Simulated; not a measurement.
# TlI (Pm-3m): how far a G0W0 gap depends on its settings, part 2 of 2

Plane waves. Earlier steps stand in the parts before.

## Step 3: From LDA, 60 empty bands, 80 eV, plasmon_pole_fit_frequency 5

Contents of input.yaml:

```yaml
crystal:
  lattice:
    - [4.1864248436, 0.0, 0.0]
    - [0.0, 4.1864248436, 0.0]
    - [0.0, 0.0, 4.1864248436]
  atoms:
    - { symbol: Tl, position: [0.0, 0.0, 0.0] }
    - { symbol: I, position: [0.5, 0.5, 0.5] }
kpoints:
  mp_grid: { grid: [2, 2, 2] }
hamiltonian:
  xc: lda
scf:
  occupations: { method: fixed }
gw:
  n_empty_bands: 60
  ecut_chi: 80
  qp_bands: [v1, c1]
  qp_kpoints: band_edges
  screening: { model: godby_needs }
  plasmon_pole_fit_frequency: 5
```

Launch:

```bash
$ dft run input.yaml --threads 4 --pin off --max-ram 3686MiB --backend cpu --events-out ev --progress --plain --runs-dir out
```

Log:

```text
Warning: RAYON_NUM_THREADS=4 ignored (pool sized by the plan → 4); use --threads N
Engine: dft, x86_64-unknown-linux-gnu
Pseudopotentials: kind: paw
Pseudopotential: Tl, paw, valence charge 13, recommended cutoff 420 eV (normal), Tl.paw
Pseudopotential: I, paw, valence charge 17, recommended cutoff 420 eV (normal), I.paw
Functional definition: SPW92
  exchange = slater_x
  correlation = pw_c
Crystal: 2 atoms, lattice volume = 73.372 Å³
Basis set: ecut = 420 eV, 1365 PW (Γ)
Bands: 19, of which v1, the nominal top of the filled ones, is band 15 counted from 1 (14 counted from 0)
Symmetry: 48 space group operations
Space group: Pm-3m (ITA 221), of the structure as read, at distance tolerance 4.2e-5 Å
k-points: 4 of 8
Non-local potential: Tl, projectors of the file, l = 0: 2, l = 1: 2, l = 2: 2, l = 3: 1
Non-local potential: I, projectors of the file, l = 0: 2, l = 1: 2, l = 2: 2, l = 3: 2
PAW form: soft (Blöchl's): semilocal exchange-correlation on the pseudo side does not see the compensation charge
PAW frozen core: Tl, regenerated for the run's functional, and the local potential with it (the file was generated under x = pbe(κ = 0.804, μ = 0.2195149727645171), c = pbe(β = 0.06672455060314922))
PAW frozen core: I, regenerated for the run's functional, and the local potential with it (the file was generated under x = pbe(κ = 0.804, μ = 0.2195149727645171), c = pbe(β = 0.06672455060314922))
PAW one-centre angular grid: Tl, 590 points (default); XC on 64 Gauss nodes
PAW one-centre angular grid: I, 590 points (default); XC on 64 Gauss nodes
Initial density: superposition of atomic densities (neutral atoms: chi_scale 0, normalization atom), corrected by the library's trained network
Initial wavefunctions: pseudopotential atomic-orbital guess
Functional: x = slater, c = lda
SCF iter   1: F=—  HF=-18502.776470 eV  |F-HF|=—  |Δ(HF+E_count)|=         —  Δρ=6.83e-3  dr2=7.76e-2  ethr=1.77e-3  ⟨swp⟩=4.8  Hψ=324  notcnv=0  defer=8
preconditioner: auto → Resta (q_TF=auto, 2.350 Å⁻¹)  ε∞=3.6  [insulator: Δε(μ)=1.484 eV  Ē_g=12.021 eV  n_scr=18 (ndim 8)  ℏωp=19.4 eV  f_vac=0.000  ε∞_Penn≈3.6]
SCF iter   2: F=—  HF=-18502.751874 eV  |F-HF|=—  |Δ(HF+E_count)|=   2.46e-2  Δρ=2.93e-3  dr2=1.50e-2  ethr=2.59e-4  ⟨swp⟩=2.0  Hψ=118  notcnv=0  defer=8
SCF iter   3: F=—  HF=-18502.745692 eV  |F-HF|=—  |Δ(HF+E_count)|=   6.18e-3  Δρ=5.93e-4  dr2=3.75e-4  ethr=4.99e-5  ⟨swp⟩=2.8  Hψ=112  notcnv=0  defer=7
SCF iter   4: F=—  HF=-18502.745619 eV  |F-HF|=—  |Δ(HF+E_count)|=   7.28e-5  Δρ=2.40e-4  dr2=3.21e-5  ethr=1.25e-6  ⟨swp⟩=2.0  Hψ=124  notcnv=0  defer=6
SCF iter   5: F=—  HF=-18502.745630 eV  |F-HF|=—  |Δ(HF+E_count)|=   1.08e-5  Δρ=3.63e-5  dr2=9.91e-7  ethr=1.07e-7  ⟨swp⟩=2.0  Hψ=86  notcnv=0  defer=6
SCF iter   6: F=-18502.745631 eV  HF=-18502.745631 eV  |F-HF|=6.15e-9  |Δ(HF+E_count)|=   2.75e-7  Δρ=7.24e-6  dr2=3.77e-8  ethr=3.33e-10  ⟨swp⟩=6.8  Hψ=340  notcnv=0
SCF 1 converged in 6 iterations: F = -18502.745631 eV  dr2 = 3.77e-8
NSCF: frozen V_eff on 4 k-points
G₀W₀ screening: q 1/4
G₀W₀ screening: q 2/4
G₀W₀ screening: q 3/4
G₀W₀ screening: q 4/4
G₀W₀ self-energy: k 1/4
G₀W₀ self-energy: k 2/4
G₀W₀ self-energy: k 3/4
G₀W₀ self-energy: k 4/4
SCF converged after 6 iterations
Free energy (F): -18502.745631 eV
Harris-Foulkes:  -18502.745631 eV  (|F-HF|=6.15e-9)
Internal energy: -18502.745631 eV  (E = F + TS)
E sigma→0 (E₀):  -18502.745631 eV
Fermi energy:    6.100689 eV
--- Per-component energies (eV) ---
  E_band       = -391.761281
  E_kinetic    = 522.657758
  E_local      = -2884.070006  (includes V_loc(G=0)·N_el)
  E_nonlocal   = 237.336033
  E_hartree    = 1348.519804
  E_xc         = -356.486557
  E_vxc        = -271.849038  (∫ρ·V_xc dr)
  E_paw        = -14526.896252  (= ΣΔE_a)
  E_vpaw       = -692.883721  (= ΣTr[D̂ρ^β])
  E_aug_tail   = 0.000083  (compensation charges beyond the density's cutoff)
  E_ewald      = -2844.446148
  E_core_change = 0.639654  (= ΣΔE_core)
  E_smearing   = -0.000000  (= −TS)
  E_closure    = -0.000000  (closes the sum)
  Σ components = -18502.745631   (vs F -18502.745631, Δ=0.00e0)
--- Band table (eV) ---
  k-point 0: bands = ["-37.0938", "-37.0938", "-37.0929", "-37.0929", "-37.0929", "-5.5515", "-4.4035", "-4.4035", "-4.2898", "-4.2898", "-4.2898", "1.3136", "5.2412", "5.2412", "5.2412", "11.7590", "11.7590", "12.3677", "12.3677"]
  k-point 1: bands = ["-37.0938", "-37.0931", "-37.0931", "-37.0931", "-37.0929", "-5.1510", "-4.3971", "-4.3302", "-4.3302", "-4.3157", "-4.2866", "0.2222", "5.9331", "5.9331", "6.1007", "7.7081", "10.5465", "10.5465", "12.7584"]
  k-point 2: bands = ["-37.0935", "-37.0932", "-37.0931", "-37.0931", "-37.0928", "-5.1573", "-4.3536", "-4.3190", "-4.3190", "-4.2511", "-4.0410", "1.5592", "3.2869", "3.2869", "6.0994", "10.6973", "10.6973", "11.8203", "12.8980"]
  k-point 3: bands = ["-37.0932", "-37.0932", "-37.0932", "-37.0928", "-37.0928", "-4.6794", "-4.3788", "-4.3788", "-4.3788", "-4.2490", "-4.2490", "2.3109", "4.4553", "4.4553", "4.4553", "7.4109", "7.4109", "7.4109", "18.7821"]
--- G₀W₀: ω_p = 5.0000 eV, 8 q-points, 60 empty bands' worth ---
  eigenvalues of the whole cell's RPA ε∞ on this k-mesh (on a slab, of 1 + 4πα/V) = 32.6843, 32.6843, 32.6843; static W/v taken at q = 0 is 0.030596
  GN-PPA: 34086/113029 pairs with Re ω̃² < 0 across q-mesh
  bands read: the sum over 75 bands ends inside a degenerate multiplet in 1 slot, whose members it reads at an even weight; the widest, k=3: bands 74 to 76 (counted from 1) at 2/3 each
  gw.qp_kpoints: band_edges: 4 of 4 stored k-points solved, in 1 pass; an edge of the gap read off the rows below is read off those points alone
    ik  band        ε_KS         Σx   Σc(E_QP)       V_xc       Z   E_QP_lin       E_QP  E_QP is
     0    15      5.2412   -16.8580     3.0561   -13.8308  0.7232     5.2700     5.2701  root
     0    16     11.7590    -4.7294    -4.2471    -9.3768  0.7574    12.1650    12.1593  root
     1    15      6.1007   -17.7207     2.2652   -15.6886  0.7415     6.3331     6.3338  root
     1    16      7.7081    -6.3885    -3.7309   -10.8333  0.7659     8.4284     8.4219  root
     2    15      6.0994   -18.1045     3.0943   -15.0840  0.7287     6.1731     6.1732  root
     2    16     10.6973    -8.0628    -4.0381   -12.8414  0.7368    11.4402    11.4378  root
     3    15      4.4553   -17.0504     3.1954   -13.7932  0.7224     4.3936     4.3935  root
     3    16      7.4109    -5.6493    -3.5473    -9.7599  0.7669     7.9781     7.9742  root
```

Run time: 2 s. Hardware: 4 threads of an x86-64 CPU, shared host; peak memory 0.4 GiB.

On its 2×2×2 mesh the gap goes from 1.31 eV (LDA) to 1.64 eV, a shift of +0.33 eV, with 60 empty bands and a screening cutoff of 80 eV. The renormalisation factors Z of the two edge bands lie between 0.72 and 0.77.

## Step 4: From PBE, 30 empty bands, 40 eV

Changes to input.yaml since step 3:

```diff
@@ -11,3 +11,3 @@
 hamiltonian:
-  xc: lda
+  xc: pbe
 scf:
@@ -15,7 +15,6 @@
 gw:
-  n_empty_bands: 60
-  ecut_chi: 80
+  n_empty_bands: 30
+  ecut_chi: 40
   qp_bands: [v1, c1]
   qp_kpoints: band_edges
-  screening: { model: godby_needs }
-  plasmon_pole_fit_frequency: 5
+  screening: { model: contour_deformation }
```

Launch:

```bash
$ dft run input.yaml --threads 4 --pin off --max-ram 3686MiB --backend cpu --events-out ev --progress --plain --runs-dir out
```

Log, shortened:

```text
Warning: RAYON_NUM_THREADS=4 ignored (pool sized by the plan → 4); use --threads N
[...]
[... 3 set-up lines as earlier in the session ...]
Functional definition: PBE
[...]
Crystal: 2 atoms, lattice volume = 73.372 Å³
Basis set: ecut = 420 eV, 1365 PW (Γ)
Bands: 19, of which v1, the nominal top of the filled ones, is band 15 counted from 1 (14 counted from 0)
[... 2 set-up lines as earlier in the session ...]
k-points: 4 of 8
[...]
SCF iter   1: F=—  HF=-18957.649745 eV  |F-HF|=—  |Δ(HF+E_count)|=         —  Δρ=6.43e-3  dr2=8.47e-2  ethr=1.77e-3  ⟨swp⟩=5.0  Hψ=319  notcnv=0  defer=7
[...]
  eigenvalues of the whole cell's RPA ε∞ on this k-mesh (on a slab, of 1 + 4πα/V) = 24.6474, 24.6474, 24.6474; static W/v taken at q = 0 is 0.040572
  gw.qp_kpoints: band_edges: 4 of 4 stored k-points solved, in 1 pass; an edge of the gap read off the rows below is read off those points alone
    ik  band        ε_KS         Σx   Σc(E_QP)       V_xc       Z   E_QP_lin       E_QP  E_QP is
     0    15      5.5587   -16.8964     3.2176   -13.5527  0.7422     5.4321     5.4325  root
     0    16     12.2172    -4.7208    -4.0650    -8.9386  0.7641    12.3708    12.3700  root
     1    15      6.4455   -17.7327     2.4879   -15.3773  0.7633     6.5777     6.5780  root
     1    16      8.2576    -6.3472    -3.5270   -10.2861  0.7828     8.6727     8.6695  root
     2    15      6.3846   -18.0721     3.2679   -14.7794  0.7501     6.3599     6.3599  root
     2    16     11.1770    -7.9421    -3.7901   -12.2882  0.7289    11.7461    11.7329  root
     3    15      4.7715   -17.0588     3.3089   -13.4935  0.7330     4.5131     4.5150  root
     3    16      7.9195    -5.6254    -3.3492    -9.2540  0.7830     8.2003     8.1990  root
```

Run time: 1.4 s. Hardware: 4 threads of an x86-64 CPU, shared host; peak memory 0.38 GiB.

With 30 empty bands and 40 eV for the screening, the 2×2×2 mesh shows 1.47 eV for PBE and 1.62 eV for the quasiparticles (+0.15 eV). The renormalisation factors Z of the two edge bands lie between 0.73 and 0.78.

## Step 5: Results

This closing draws on all 2 parts.

```
start  potentials   frequencies  empty bands  cutoff (eV)   mesh  Kohn-Sham gap (eV)  G0W0 gap (eV)
HSE06         PAW          full          120          150  2×2×2                2.12           2.23
  LDA         PAW  pole at 5 eV           60           80  2×2×2                1.31           1.64
  PBE         PAW          full           30           40  2×2×2                1.47           1.62
```

Gaps are those on each run's own mesh.

Over the runs in the table the G0W0 gap on the mesh spans 1.62 to 2.23 eV, and the shift from the starting levels +0.12 to +0.33 eV; where more than one setting differs between two runs, no single one explains their difference. G0W0 values are finite-basis, finite-mesh values. Spin-orbit coupling is left out.
